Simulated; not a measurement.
**TiCuO3 (P4/mmm): charge-density difference against the sublattices, by script**

A script is to give a charge-density difference against the sublattices; the system is TiCuO3 (P4/mmm).

Computed with an electronic-structure code, driven from Python. Level of theory: DFT PBEsol+D4, plane waves, PAW.

## Step 1: Starting point

The structure is tetragonal, space group P4/mmm (No. 123). The conventional cell has a = 4.014 Å, b = 4.014 Å, c = 3.778 Å, α = 90.00°, β = 90.00°, γ = 90.00°. Ti (site symmetry 4/mmm) is surrounded by 6 O at 1.89 to 2.01 Å. Cu (site symmetry 4/mmm) is surrounded by 4 O at 2.01 Å. O (site symmetry mmm) is surrounded by 2 Ti at 2.01 Å and 2 Cu at 2.01 Å. O (site symmetry 4/mmm) has 2 Ti at 1.89 Å as nearest neighbours.

The script holds or builds the structure itself.

## Step 2: Script

File drho_ticuo3.py:

```python
'''Density difference of TiCuO3 against its sublattices.'''

import warnings

import dft as az
import numpy as np

VECTORS = np.array([
    [4.013939, 0.0, 0.0],
    [0.0, 4.013939, 0.0],
    [0.0, 0.0, 3.777672],
])
SITES = [
    ('Ti', (0.5, 0.5, 0.5)),
    ('Cu', (0.0, 0.0, 0.5)),
    ('O', (0.5, 0.0, 0.5)),
    ('O', (0.0, 0.5, 0.5)),
    ('O', (0.5, 0.5, 0.0)),
]


def on_lattice(cell):
    crystal = az.Crystal(lattice=az.Lattice.of(cell))
    for symbol, position in SITES:
        crystal = crystal.atom(symbol, position)
    return crystal


def main() -> None:
    warnings.simplefilter('ignore', az.DeckWarning)

    # one cutoff and one grid for all runs, so that the fields can be subtracted
    def solve(crystal):
        return (
            crystal.calculation()
            .functional('pbesol', dispersion='D4')
            .occupations('fermi_dirac')
            .scf(tolerance=1e-05)
            .basis(460, grid_basis='typed')
            .kpoints(6, 6, 6)
            .density()
            .run(threads=1)
        )


    whole = solve(on_lattice(VECTORS))
    difference = whole.density().channels[0].density_e_per_ang3.copy()
    binding = whole.report['free_energy_ev']
    for element in ['Ti', 'Cu', 'O']:
        part = az.Crystal(lattice=az.Lattice.of(VECTORS))
        for symbol, position in SITES:
            if symbol == element:
                part = part.atom(symbol, position)
        alone = solve(part)
        difference -= alone.density().channels[0].density_e_per_ang3
        binding -= alone.report['free_energy_ev']
        print(f'{element} sublattice: {alone.report["n_electrons"]:g} electrons, {alone.report["n_iterations"]} iterations')

    voxel = abs(np.linalg.det(VECTORS)) / difference.size
    print(f'energy of the crystal less its unpolarised sublattices: {binding / len(SITES):.4f} eV/atom')
    print(f'net charge of the difference {difference.sum() * voxel:.5f} e, charge rearranged {0.5 * np.abs(difference).sum() * voxel:.3f} e')
    print(f'extremes {difference.min():.4f} and {difference.max():.4f} e/A^3')
    for (symbol, position) in SITES:
        index = tuple(int(round(p * n)) % n for p, n in zip(position, difference.shape))
        print(f'  change of the pseudo-density at the grid point nearest {symbol}: {difference[index]:+.4f} e/A^3')


if __name__ == '__main__':
    main()
```

## Step 3: The run

Launch:

```sh
python drho_ticuo3.py
```

The program printed:

```text
Ti sublattice: 12 electrons, 6 iterations
Cu sublattice: 19 electrons, 6 iterations
O sublattice: 18 electrons, 6 iterations
energy of the crystal less its unpolarised sublattices: -5.5888 eV/atom
net charge of the difference -0.00000 e, charge rearranged 1.398 e
extremes -0.5183 and 0.5327 e/A^3
  change of the pseudo-density at the grid point nearest Ti: -0.2837 e/A^3
  change of the pseudo-density at the grid point nearest Cu: -0.5183 e/A^3
  change of the pseudo-density at the grid point nearest O: +0.0391 e/A^3
  change of the pseudo-density at the grid point nearest O: +0.0391 e/A^3
  change of the pseudo-density at the grid point nearest O: +0.0389 e/A^3
```

It took 14 s on 1 thread of Arm Neoverse V1, shared host; peak memory 0.36 GiB.

## Step 4: What the script built

Run 4 starts from these 3 atoms:

```xyz
3
Lattice="4.014 0.000 0.000 0.000 4.014 0.000 0.000 0.000 3.778" Properties=species:S:1:pos:R:3 pbc="T T T"
O     2.007    0.000    1.889
O     0.000    2.007    1.889
O     2.007    2.007    0.000
```

## Step 5: What each run gave

The 4 runs, in the order started:

```csv
run,system,energy (eV/atom),volume (Å³/atom),SCF cycles,CPU time (s)
1,TiCuO3 (5 atoms),-2149.4811,12.17,8,6.3
2,Ti (1 atom),-2470.0349,60.86,6,1.8
3,Cu (1 atom),-6585.5239,60.86,6,1.9
4,O (3 atoms),-554.6343,20.29,6,2.4
```

Energies are free energies F = E - TS of the smeared occupations. Totals carry meaning only in balanced differences at one level of theory.

## Step 6: Results

```
                    quantity            value
crystal less its sublattices  -5.5888 eV/atom
               runs compared                4
```

In words: All 4 runs converged, in 6 to 8 cycles. Notes:
- A cell with an odd number of electrons is run without spin, so a magnetic state may lie lower.
- The mesh is modest for a metal, so energies can be off by several to tens of meV an atom and pressures by half a GPa or more; differences at equal mesh fare better.
- Without a Hubbard U or exact exchange, semilocal functionals often make such 3d compounds metallic or too weakly gapped.
- Grid values close to the nuclei reflect the PAW or pseudopotential construction, not the all-electron fields.
- The structure comes from a database of computed cells and needn't be a stable or known phase.
- Charge moved counts every rearrangement, bonding and polarisation too, and is no transfer between atoms; the bare sublattices are artificial references.
